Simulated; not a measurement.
# Ca₂Si: two normal modes frozen in

How does the energy of Ca₂Si (Fm-3m, No. 225; 3 atoms in the cell) change over two coordinates at once? A grid of runs gives the map.

Program: an electronic-structure code. Level of theory: DFT LDA, scalar-relativistic, plane waves, PAW. These are calculated values, not measurements.

1 further run of the same task is left out (set aside as unsound or not needed).

### 1 The system as given

The structure is cubic, space group Fm-3m (No. 225). The conventional cell has a = 7.170 Å, b = 7.170 Å, c = 7.170 Å, α = 90.00°, β = 90.00°, γ = 90.00°. Ca (site symmetry -43m) is surrounded by 4 Si at 3.10 Å. Si (site symmetry m-3m) is surrounded by 8 Ca at 3.10 Å.

As a file:

```
Ca Si
1.0
     0.00000    3.58523    3.58523
     3.58523    0.00000    3.58523
     3.58523    3.58523    0.00000
Ca Si
2 1
Direct
  0.75000 0.75000 0.75000
  0.25000 0.25000 0.25000
  0.00000 0.00000 0.00000
```

The structure comes from the Materials Project (structure only).

### 2 Probe: one point at the start

input.yaml reads:

```yaml
crystal:
  lattice:
    - [0.0, 3.58523282, 3.58523282]
    - [3.58523282, 0.0, 3.58523282]
    - [3.58523282, 3.58523282, 0.0]
  atoms:
    - { symbol: Ca, position: [0.75, 0.75, 0.75] }
    - { symbol: Ca, position: [0.25, 0.25, 0.25] }
    - { symbol: Si, position: [0.0, 0.0, 0.0] }
basis:
  ecutwfc: 420
kpoints:
  mp_grid: { grid: [4, 4, 4] }
hamiltonian:
  xc: lda
  pseudopotentials: { kind: paw }
scf:
  occupations: { method: gaussian, width: 0.1 }
output:
  forces: true
  stress: true
  eigenvalues: true
```

Run with:

```
$ dft run input.yaml --threads 1 --pin off --max-ram 2048MiB --backend cpu --events-out ev --progress --plain --runs-dir out
```

Output, cut to the lines that bear on the results:

```text
[...]
SCF converged after 6 iterations
Free energy (F): -4155.260244 eV
[...]
E sigma→0 (E₀):  -4155.260235 eV
Entropy (-TS):   -0.000018 eV (-0.006 meV/atom)
Fermi energy:    5.138475 eV
[...]
--- Forces (eV/Å), atoms counted from 1 ---
  atom   1  Ca    -0.00000000     0.00000000    -0.00000000
  atom   2  Ca     0.00000000     0.00000000     0.00000000
  atom   3  Si    -0.00000000     0.00000000    -0.00000000
[...]
--- Stress (GPa, compression-positive) ---
       -2.627451      -0.000000      -0.000000
        0.000000      -2.627451      -0.000000
        0.000000       0.000000      -2.627451
  P = ⅓ Tr σ = -2.6275 GPa (-26.275 kbar)
--- Band table (eV; the first three rows and the last of 8) ---
  k-point 0: bands = ["-35.3867", "-35.3410", "-16.6978", "-16.6978", "-16.6978", "-16.5559", "-16.5559", "-16.5559", "-1.6553", "4.4863", "4.4863", "4.4863", "6.5203", "6.6395", "6.6395", "9.6378"]
[...]
```

Wall time 1.7 s (1 thread of Arm Neoverse N1, shared host); peak memory 0.28 GiB.

The probe gives pressure -2.6 GPa, largest force 0.00 eV/Å, gap on this mesh 0.50 eV. The gap decides the next run's mesh: 8×8×8 points and a smearing of 0.02 eV.

### 3 Relaxing cell and atoms

input.yaml, as its differences from that of step 2:

```diff
@@ -12,3 +12,3 @@
 kpoints:
-  mp_grid: { grid: [4, 4, 4] }
+  mp_grid: { grid: [8, 8, 8] }
 hamiltonian:
@@ -17,3 +17,3 @@
 scf:
-  occupations: { method: gaussian, width: 0.1 }
+  occupations: { method: gaussian, width: 0.02 }
 output:
@@ -22 +22,6 @@
   eigenvalues: true
+relax:
+  adjacent_minimum: "off"
+  f_tol: 0.005
+  max_steps: 80
+  cell: { stress_tol: 0.05 }
```

Run with:

```
$ dft run input.yaml --threads 1 --pin off --max-ram 2048MiB --backend cpu --events-out ev --progress --plain --runs-dir out
```

Output:

```text
Warning: RAYON_NUM_THREADS=1 ignored (pool sized by the plan → 1); use --threads N
Engine: dft, aarch64-unknown-linux-gnu
Pseudopotentials: kind: paw
Pseudopotential: Ca, paw, valence charge 10, recommended cutoff 420 eV (normal), Ca.paw
Pseudopotential: Si, paw, valence charge 4, recommended cutoff 420 eV (normal), Si.paw
Functional definition: SPW92
  exchange = slater_x
  correlation = pw_c
Crystal: 3 atoms, lattice volume = 92.168 Å³
Basis set: ecut = 420 eV, 1807 PW (Γ)
Bands: 16, of which v1, the nominal top of the filled ones, is band 12 counted from 1 (11 counted from 0)
Symmetry: 48 space group operations
Space group: Fm-3m (ITA 225), of the structure as read, at distance tolerance 4.5e-5 Å
k-points: 29 of 512
Non-local potential: Ca, projectors of the file, l = 0: 3, l = 1: 2, l = 2: 2
Non-local potential: Si, projectors of the file, l = 0: 2, l = 1: 2, l = 2: 2
PAW form: soft (Blöchl's): semilocal exchange-correlation on the pseudo side does not see the compensation charge
PAW frozen core: Ca, regenerated for the run's functional, and the local potential with it (the file was generated under x = pbe(κ = 0.804, μ = 0.2195149727645171), c = pbe(β = 0.06672455060314922))
PAW frozen core: Si, regenerated for the run's functional, and the local potential with it (the file was generated under x = pbe(κ = 0.804, μ = 0.2195149727645171), c = pbe(β = 0.06672455060314922))
PAW one-centre angular grid: Ca, 110 points (default); XC on 64 Gauss nodes
PAW one-centre angular grid: Si, 110 points (default); XC on 64 Gauss nodes
Initial density: superposition of atomic densities (neutral atoms: chi_scale 0, normalization atom), corrected by the library's trained network
Initial wavefunctions: pseudopotential atomic-orbital guess
Functional: x = slater, c = lda
SCF iter   1: F=—  HF=-4155.277853 eV  |F-HF|=—  |Δ(HF+E_count)|=         —  Δρ=4.49e-3  dr2=1.68e-2  ethr=1.77e-3  ⟨swp⟩=7.6  Hψ=2955  notcnv=0
preconditioner: auto → none  [insulator: Δε(μ)=0.461 eV  Ē_g=4.437 eV  σ=0.020 eV  W_gap=1.00  n_scr=14 (ndim 8)  ℏωp=10.9 eV  f_vac=0.000  D(μ)=0.00/eV (n_scr^D=0)  ε∞_Penn≈7.1]
SCF iter   2: F=—  HF=-4155.275379 eV  |F-HF|=—  |Δ(HF+E_count)|=   2.47e-3  Δρ=2.11e-3  dr2=2.39e-3  ethr=7.01e-5  ⟨swp⟩=2.3  Hψ=886  notcnv=0
SCF iter   3: F=—  HF=-4155.275293 eV  |F-HF|=—  |Δ(HF+E_count)|=   8.52e-5  Δρ=6.97e-4  dr2=5.93e-4  ethr=9.96e-6  ⟨swp⟩=2.0  Hψ=690  notcnv=0
SCF iter   4: F=—  HF=-4155.275188 eV  |F-HF|=—  |Δ(HF+E_count)|=   1.06e-4  Δρ=1.22e-4  dr2=2.24e-5  ethr=2.47e-6  ⟨swp⟩=2.0  Hψ=573  notcnv=0
SCF iter   5: F=—  HF=-4155.275183 eV  |F-HF|=—  |Δ(HF+E_count)|=   4.12e-6  Δρ=1.71e-5  dr2=2.11e-7  ethr=9.31e-8  ⟨swp⟩=2.0  Hψ=580  notcnv=0
SCF iter   6: F=-4155.275184 eV  HF=-4155.275184 eV  |F-HF|=4.49e-10  |Δ(HF+E_count)|=   4.57e-8  Δρ=1.95e-6  dr2=2.66e-9  ethr=4.17e-10  ⟨swp⟩=5.5  Hψ=2029  notcnv=0
SCF 1 converged in 6 iterations: F = -4155.275184 eV  dr2 = 2.66e-9
relax step   1: F+E_penalty+E_count = -4155.27518351 eV  Δ(F+E_penalty+E_count) = +0.000e0 eV  max|allowed force component| = 1.850e-17 eV/Å  Δτ_max = 0.0000 Å  P = -2.597 GPa  Ω = 92.168 Å³  (6 SCF iters, dr2 threshold 1.00e-7 eV, accepted)
Crystal: 3 atoms, lattice volume = 85.667 Å³
Basis set: ecut = 420 eV, 1687 PW (Γ)
Initial density: handed on by an earlier stage of this run
Initial wavefunctions: those handed on with the density
iter 1 solved again at ethr=4.43e-5 eV; its pass at ethr=3.10e-3 eV (dr2=1.06e-2 eV) is discarded
SCF iter   1: F=—  HF=-4155.332508 eV  |F-HF|=—  |Δ(HF+E_count)|=         —  Δρ=2.09e-3  dr2=1.05e-2  ethr=4.43e-5  ⟨swp⟩=1.3  Hψ=3301  notcnv=0
preconditioner: auto → none  [insulator: Δε(μ)=0.449 eV  Ē_g=4.600 eV  σ=0.020 eV  W_gap=1.00  n_scr=14 (ndim 8)  ℏωp=11.3 eV  f_vac=0.000  D(μ)=0.00/eV (n_scr^D=0)  ε∞_Penn≈7.1]
SCF iter   2: F=—  HF=-4155.330051 eV  |F-HF|=—  |Δ(HF+E_count)|=   2.46e-3  Δρ=8.79e-4  dr2=1.18e-3  ethr=4.37e-5  ⟨swp⟩=2.2  Hψ=699  notcnv=0
SCF iter   3: F=—  HF=-4155.329759 eV  |F-HF|=—  |Δ(HF+E_count)|=   2.92e-4  Δρ=4.21e-4  dr2=2.06e-4  ethr=4.90e-6  ⟨swp⟩=2.0  Hψ=696  notcnv=0
SCF iter   4: F=—  HF=-4155.329743 eV  |F-HF|=—  |Δ(HF+E_count)|=   1.67e-5  Δρ=1.62e-4  dr2=3.73e-5  ethr=8.59e-7  ⟨swp⟩=1.1  Hψ=470  notcnv=0
SCF iter   5: F=—  HF=-4155.329737 eV  |F-HF|=—  |Δ(HF+E_count)|=   5.29e-6  Δρ=3.81e-5  dr2=1.71e-6  ethr=1.56e-7  ⟨swp⟩=1.9  Hψ=524  notcnv=0
SCF iter   6: F=-4155.329737 eV  HF=-4155.329737 eV  |F-HF|=7.86e-10  |Δ(HF+E_count)|=   3.17e-8  Δρ=4.65e-6  dr2=1.55e-8  ethr=1.25e-9  ⟨swp⟩=5.4  Hψ=2167  notcnv=0
SCF 2 converged in 6 iterations: F = -4155.329737 eV  dr2 = 1.55e-8
relax step   2: F+E_penalty+E_count = -4155.32973736 eV  Δ(F+E_penalty+E_count) = -5.455e-2 eV  max|allowed force component| = 5.860e-17 eV/Å  Δτ_max = 0.0000 Å  P = +0.093 GPa  Ω = 85.667 Å³  energy of the carried Pulay correction = +4.205e-4 eV  (6 SCF iters, dr2 threshold 3.00e-7 eV, accepted)
Crystal: 3 atoms, lattice volume = 85.877 Å³
iter 1 solved again at ethr=5.92e-8 eV; its pass at ethr=3.10e-3 eV (dr2=1.42e-5 eV) is discarded
SCF iter   1: F=—  HF=-4155.329781 eV  |F-HF|=—  |Δ(HF+E_count)|=         —  Δρ=7.06e-5  dr2=1.24e-5  ethr=5.92e-8  ⟨swp⟩=2.0  Hψ=3135  notcnv=0
preconditioner: auto → none  [insulator: Δε(μ)=0.400 eV  Ē_g=4.571 eV  σ=0.020 eV  W_gap=1.00  n_scr=14 (ndim 8)  ℏωp=11.3 eV  f_vac=0.000  D(μ)=0.00/eV (n_scr^D=0)  ε∞_Penn≈7.1]
SCF iter   2: F=—  HF=-4155.329778 eV  |F-HF|=—  |Δ(HF+E_count)|=   2.90e-6  Δρ=2.91e-5  dr2=1.37e-6  ethr=5.15e-8  ⟨swp⟩=2.0  Hψ=577  notcnv=0
SCF iter   3: F=—  HF=-4155.329778 eV  |F-HF|=—  |Δ(HF+E_count)|=   3.64e-7  Δρ=1.36e-5  dr2=2.17e-7  ethr=5.71e-9  ⟨swp⟩=2.0  Hψ=580  notcnv=0
SCF iter   4: F=—  HF=-4155.329778 eV  |F-HF|=—  |Δ(HF+E_count)|=   2.39e-8  Δρ=5.19e-6  dr2=3.96e-8  ethr=9.05e-10  ⟨swp⟩=1.3  Hψ=529  notcnv=0
SCF iter   5: F=-4155.329778 eV  HF=-4155.329778 eV  |F-HF|=3.71e-10  |Δ(HF+E_count)|=   6.96e-9  Δρ=1.24e-6  dr2=1.87e-9  ethr=9.10e-11  ⟨swp⟩=4.0  Hψ=1381  notcnv=0
SCF 3 converged in 5 iterations: F = -4155.329778 eV  dr2 = 1.87e-9
relax step   3: F+E_penalty+E_count = -4155.32977798 eV  Δ(F+E_penalty+E_count) = -4.062e-5 eV  max|allowed force component| = 1.295e-16 eV/Å  Δτ_max = 0.0000 Å  P = -0.010 GPa  Ω = 85.877 Å³  energy of the carried Pulay correction = +4.064e-4 eV  (5 SCF iters, dr2 threshold 2.18e-8 eV, accepted)
Initial wavefunctions: pseudopotential atomic-orbital guess (no wavefunctions were taken with the density)
iter 1 solved again at ethr=2.28e-7 eV; its pass at ethr=3.10e-3 eV (dr2=5.47e-5 eV) is discarded
SCF iter   1: F=—  HF=-4155.329494 eV  |F-HF|=—  |Δ(HF+E_count)|=         —  Δρ=3.21e-5  dr2=1.00e-7  ethr=2.28e-7  ⟨swp⟩=3.0  Hψ=4080  notcnv=0
preconditioner: auto → none  [insulator: Δε(μ)=0.402 eV  Ē_g=4.572 eV  σ=0.020 eV  W_gap=1.00  n_scr=14 (ndim 8)  ℏωp=11.3 eV  f_vac=0.000  D(μ)=0.00/eV (n_scr^D=0)  ε∞_Penn≈7.1]
SCF iter   2: F=—  HF=-4155.329494 eV  |F-HF|=—  |Δ(HF+E_count)|=   1.18e-8  Δρ=1.57e-5  dr2=2.19e-8  ethr=4.18e-10  ⟨swp⟩=2.0  Hψ=808  notcnv=0
SCF iter   3: F=—  HF=-4155.329494 eV  |F-HF|=—  |Δ(HF+E_count)|=   6.17e-8  Δρ=1.94e-6  dr2=4.37e-9  ethr=9.12e-11  ⟨swp⟩=2.0  Hψ=812  notcnv=0
SCF iter   4: F=—  HF=-4155.329494 eV  |F-HF|=—  |Δ(HF+E_count)|=  5.82e-10  Δρ=4.23e-7  dr2=8.35e-11  ethr=1.82e-11  ⟨swp⟩=2.0  Hψ=577  notcnv=0
SCF iter   5: F=-4155.329494 eV  HF=-4155.329494 eV  |F-HF|=2.73e-12  |Δ(HF+E_count)|=  3.37e-11  Δρ=1.11e-7  dr2=2.57e-12  ethr=1.00e-12  ⟨swp⟩=5.9  Hψ=1806  notcnv=0
SCF 4 converged in 5 iterations: F = -4155.329494 eV  dr2 = 2.57e-12
relax step   4: F+E_penalty+E_count = -4155.32949414 eV  Δ(F+E_penalty+E_count) = +2.838e-4 eV  max|allowed force component| = 1.511e-16 eV/Å  Δτ_max = 0.0000 Å  P = -0.016 GPa  Ω = 85.877 Å³  stress off target by 1.59e-2 GPa  SCF on the basis re-selected at this cell (its energy is not comparable with the rows above)  (5 SCF iters)
basis re-selected at this cell: Δ(F+E_penalty+E_count) = +2.838e-4 eV, ΔP = -0.006 GPa vs the last step (what re-selecting the basis moved, of the pressure what is left beyond the Pulay correction that the steps carried, after the strain that the cell walked since its last selection, with what the two solves' SCF thresholds leave and, on support functions, any second-order correction that the steps lacked; it is no measure of the basis error at this ecutwfc). This SCF's stress stands 1.59e-2 GPa from its target on what of the cell is left free (relax.cell.stress_tol is 5.00e-2 GPa) and its largest allowed force component is 1.51e-16 eV/Å (relax.f_tol is 5.00e-3 eV/Å): within both
SCF converged after 5 iterations
Free energy (F): -4155.329494 eV
Harris-Foulkes:  -4155.329494 eV  (|F-HF|=2.73e-12)
Internal energy: -4155.329494 eV  (E = F + TS)
E sigma→0 (E₀):  -4155.329494 eV
Fermi energy:    5.668724 eV
--- Per-component energies (eV) ---
  E_band       = -302.103681
  E_kinetic    = 595.160145
  E_local      = -1652.787614  (includes V_loc(G=0)·N_el)
  E_nonlocal   = 161.470478
  E_hartree    = 557.718457
  E_xc         = -324.853240
  E_vxc        = -386.626368  (∫ρ·V_xc dr)
  E_paw        = -2118.625075  (= ΣΔE_a)
  E_vpaw       = -134.757212  (= ΣTr[D̂ρ^β])
  E_aug_tail   = -0.000005  (compensation charges beyond the density's cutoff)
  E_ewald      = -1374.063302
  E_core_change = 0.650662  (= ΣΔE_core)
  E_smearing   = -0.000000  (= −TS)
  E_closure    = -0.000000  (closes the sum)
  Σ components = -4155.329494   (vs F -4155.329494, Δ=0.00e0)
--- Forces (eV/Å), atoms counted from 1 ---
  atom   1  Ca     0.00000000     0.00000000    -0.00000000
  atom   2  Ca    -0.00000000    -0.00000000     0.00000000
  atom   3  Si    -0.00000000    -0.00000000    -0.00000000
  max |Σ_I F_I| component: 4.63e-17 eV/Å
--- Stress (GPa, compression-positive) ---
       -0.015882      -0.000000      -0.000000
       -0.000000      -0.015882      -0.000000
       -0.000000      -0.000000      -0.015882
  P = ⅓ Tr σ = -0.0159 GPa (-0.159 kbar)
--- Band table (eV; the first three rows and the last of 29) ---
  k-point 0: bands = ["-34.6317", "-34.5695", "-15.9699", "-15.9699", "-15.9699", "-15.7914", "-15.7914", "-15.7914", "-1.2485", "4.9437", "4.9437", "4.9437", "7.1732", "7.1732", "7.3517", "10.4505"]
  k-point 1: bands = ["-34.6292", "-34.5718", "-15.9652", "-15.9636", "-15.9636", "-15.8010", "-15.7987", "-15.7987", "-1.1511", "4.6087", "4.9976", "4.9976", "7.2264", "7.2264", "7.8882", "9.9190"]
  k-point 2: bands = ["-34.6223", "-34.5784", "-15.9513", "-15.9456", "-15.9456", "-15.8267", "-15.8193", "-15.8193", "-0.8976", "4.0513", "5.1318", "5.1318", "7.3933", "7.3933", "8.5985", "9.4974"]
  k-point 28: bands = ["-34.5999", "-34.5999", "-16.0282", "-16.0198", "-15.8875", "-15.8875", "-15.7587", "-15.7568", "-0.2428", "4.1850", "4.1850", "5.1383", "6.4696", "8.0028", "8.0028", "8.8987"]
--- Relaxed structure (3 steps of the walk, 3 accepted, 1 SCFs on fresh bases) ---
  F+E_penalty+E_count = -4155.32949414 eV   max|allowed force component| = 1.511e-16 eV/Å   (the final SCF, on the basis selected at the relaxed cell)
  cell:  # Å, volume = 85.8769 Å³
    - [-6.623983642764267e-34, 3.5017259204461713, 3.5017259204461713]
    - [3.5017259204461713, -5.095372032895591e-34, 3.5017259204461713]
    - [3.5017259204461713, 3.5017259204461713, -5.604909236185149e-34]
  atoms:
    - { symbol: Ca, position: [0.75, 0.75, 0.75] }
    - { symbol: Ca, position: [0.24999999999999997, 0.24999999999999997, 0.24999999999999997] }
    - { symbol: Si, position: [1.44449821263474e-34, -3.0245747822458507e-34, -1.70562935590823e-34] }
```

It took 18 s on 1 thread of Arm Neoverse N1, shared host; peak memory 0.33 GiB.

Relaxation path:

| step | E - E(step 1) (eV/cell) | largest force component (eV/Å) | pressure (GPa) | volume (Å³) |
| --- | --- | --- | --- | --- |
| 1 | 0.0000 | 0.0000 | -2.60 | 92.17 |
| 2 | -0.0546 | 0.0000 | 0.09 | 85.67 |
| 3 | -0.0546 | 0.0000 | -0.01 | 85.88 |
| 4 | -0.0543 | 0.0000 | -0.02 | 85.88 |

Step 1 is the start. Step 4 repeats the geometry before it on a plane-wave basis chosen anew for that cell, so its energy need not be comparable with the rows above.

Lengths and angles in the start's conventional setting:

|  | before | after | change |
| --- | --- | --- | --- |
| a (Å) | 7.170 | 7.003 | -2.3 % |
| b (Å) | 7.170 | 7.003 | -2.3 % |
| c (Å) | 7.170 | 7.003 | -2.3 % |
| volume (Å³/atom) | 30.72 | 28.63 | -6.8 % |
| shortest distance (Å) | 3.105 | 3.033 | -2.3 % |
| space group (0.01 Å) | Fm-3m | Fm-3m | same |

The run keeps the 48 symmetry operations of the start, so it could not have lowered the symmetry.

### 4 The same system, input altered

input.yaml reads:

```yaml
crystal:
  lattice:
    - [0.0, 3.5017259204, 3.5017259204]
    - [3.5017259204, 0.0, 3.5017259204]
    - [3.5017259204, 3.5017259204, 0.0]
  atoms:
    - { symbol: Ca, position: [0.75, 0.75, 0.75] }
    - { symbol: Ca, position: [0.25, 0.25, 0.25] }
    - { symbol: Si, position: [0.0, 0.0, 0.0] }
basis:
  ecutwfc: 420
kpoints:
  mp_grid: { grid: [8, 8, 8] }
hamiltonian:
  xc: lda
  pseudopotentials: { kind: paw }
scf:
  occupations: { method: fixed }
  max_iter: 80
output:
  forces: true
  eigenvalues: true
  stress: true
```

Run with:

```
$ dft run input.yaml --threads 1 --pin off --max-ram 2048MiB --backend cpu --events-out ev --progress --plain --runs-dir out
```

Output, cut to the lines that bear on the results:

```text
Warning: RAYON_NUM_THREADS=1 ignored (pool sized by the plan → 1); use --threads N
[...]
[... 4 set-up lines as earlier in the session ...]
[...]
Crystal: 3 atoms, lattice volume = 85.877 Å³
Basis set: ecut = 420 eV, 1687 PW (Γ)
[...]
  atom   3  Si    -0.00000000     0.00000000    -0.00000000
[...]
--- Stress (GPa, compression-positive) ---
       -0.015883       0.000000      -0.000000
        0.000000      -0.015883      -0.000000
       -0.000000       0.000000      -0.015883
  P = ⅓ Tr σ = -0.0159 GPa (-0.159 kbar)
--- Band table (eV; the first three rows and the last of 29) ---
  k-point 0: bands = ["-34.6317", "-34.5696", "-15.9699", "-15.9699", "-15.9699", "-15.7914", "-15.7914", "-15.7914", "-1.2485", "4.9437", "4.9437", "4.9437", "7.1732", "7.1732", "7.3517", "10.4505"]
[...]
```

It took 4.1 s on 1 thread of Arm Neoverse N1, shared host; peak memory 0.3 GiB.

### 5 A look at that input

This run ends as converged. That alone doesn't make the input a sound one.

Fixed occupations are right only where a gap separates filled from empty bands at every k-point. This system has one (0.40 eV on the mesh), so they are sound here.

The occupations need no remedy; a run with other occupations serves as a check.

```csv
run,ending,energy change,pressure (GPa),gap (eV),force (eV/Å),cycles,time
step 3,converged,0,0.0,0.40,0.00,-,18 s
altered,converged,0.0 meV/atom (σ→0),0.0,0.40,0.00,6,4.1 s
```

The changed input (smearing) leaves the energy the same to the digits printed.

### 6 The zero of the map

input.yaml reads:

```yaml
crystal:
  lattice:
    - [0.0, 3.5017259204, 3.5017259204]
    - [3.5017259204, 0.0, 3.5017259204]
    - [3.5017259204, 3.5017259204, 0.0]
  atoms:
    - { symbol: Ca, position: [0.75, 0.75, 0.75] }
    - { symbol: Ca, position: [0.25, 0.25, 0.25] }
    - { symbol: Si, position: [0.0, 0.0, 0.0] }
basis:
  ecutwfc: 420
kpoints:
  mp_grid: { grid: [8, 8, 8] }
hamiltonian:
  xc: lda
  pseudopotentials: { kind: paw }
scf:
  occupations: { method: gaussian, width: 0.05 }
output:
  forces: true
  stress: true
  eigenvalues: true
```

Run with:

```
$ dft run input.yaml --threads 1 --pin off --max-ram 2048MiB --backend cpu --events-out ev --progress --plain --runs-dir out
```

Output, cut to the lines that bear on the results:

```text
Warning: RAYON_NUM_THREADS=1 ignored (pool sized by the plan → 1); use --threads N
[...]
[... 4 set-up lines as earlier in the session ...]
[...]
Crystal: 3 atoms, lattice volume = 85.877 Å³
Basis set: ecut = 420 eV, 1687 PW (Γ)
[...]
  atom   3  Si    -0.00000000     0.00000000     0.00000000
[...]
--- Stress (GPa, compression-positive) ---
       -0.015891       0.000000      -0.000000
        0.000000      -0.015891      -0.000000
       -0.000000       0.000000      -0.015891
  P = ⅓ Tr σ = -0.0159 GPa (-0.159 kbar)
--- Band table (eV; the first three rows and the last of 29) ---
  k-point 0: bands = ["-34.6317", "-34.5695", "-15.9699", "-15.9699", "-15.9699", "-15.7914", "-15.7914", "-15.7914", "-1.2485", "4.9437", "4.9437", "4.9437", "7.1732", "7.1732", "7.3517", "10.4505"]
[...]
```

It took 4.2 s on 1 thread of Arm Neoverse N1, shared host; peak memory 0.32 GiB.

### 7 Normal modes

input.yaml, as its differences from that of step 6:

```diff
@@ -19,4 +19,8 @@
 output:
-  forces: true
-  stress: true
   eigenvalues: true
+phonons:
+  method: fd
+  supercell: [1, 1, 1]
+  amplitude: 0.02
+  eigenvectors: true
+  dielectric: false
```

Run with:

```
$ dft run input.yaml --threads 1 --pin off --max-ram 2048MiB --backend cpu --events-out ev --progress --plain --runs-dir out
```

Output, cut to the lines that bear on the results:

```text
Warning: RAYON_NUM_THREADS=1 ignored (pool sized by the plan → 1); use --threads N
[...]
[... 4 set-up lines as earlier in the session ...]
[...]
Crystal: 3 atoms, lattice volume = 85.877 Å³
Basis set: ecut = 420 eV, 1687 PW (Γ)
[...]
  ASR residual: 1.152e-3 → 0.000e0 eV/Å²; symmetrization residual: 5.623e-4 eV/Å²
  largest component of a force at the reference: 5.6e-17 eV/Å
  ASR residual per site (eV/Å²): 5.61e-4 5.61e-4 1.15e-3
  Γ frequencies (cm⁻¹): 0.00 0.00 0.00 195.24 195.24 195.24 228.25 228.25 228.25
  density of states and harmonic sums: on the 15×15×15 q-mesh, interpolated from the force constants of a 1×1×1 supercell (no non-analytic term)
  largest difference from the sums on the solved wave vectors: F 5.04e-1 eV, S 7.62e-4 and C_V 2.58e-4 eV/K
[...]
```

Run time: 43 s. Hardware: 1 thread of Arm Neoverse N1, shared host; peak memory 0.4 GiB.

The modes, lowest first (cm⁻¹, without the LO–TO term): 1: 0, 2: 0, 3: 0, 4: 195, 5: 195, 6: 195, 7: 228, 8: 228, 9: 228. Three modes near zero are the rigid translations.

### 8 The grid

The energy is mapped over two normal modes frozen in (zone-centre modes of the cell shown).

The axes are (1) amplitude of mode 4 (195 cm⁻¹), largest displacement: 9 values from −0.163 Å; (2) amplitude of mode 5 (195 cm⁻¹), largest displacement: 9 values from −0.163 Å.

Nothing else is relaxed (the cell and all other modes fixed). Energies count from the relaxed high-symmetry cell. Points are written as (first, second).

The patterns, per unit of each coordinate (Å):

```csv
atom,x1,y1,z1,x2,y2,z2
Ca1,1.000,0.000,0.000,0.000,1.000,0.000
Ca2,-1.000,0.000,0.000,0.000,-1.000,0.000
Si3,0.000,0.000,0.000,0.000,0.000,0.000
```

Of the runs on the grid, 8 are shown in the steps below; the others differ only in the two coordinates.

(Continued in part 2 of 2.)
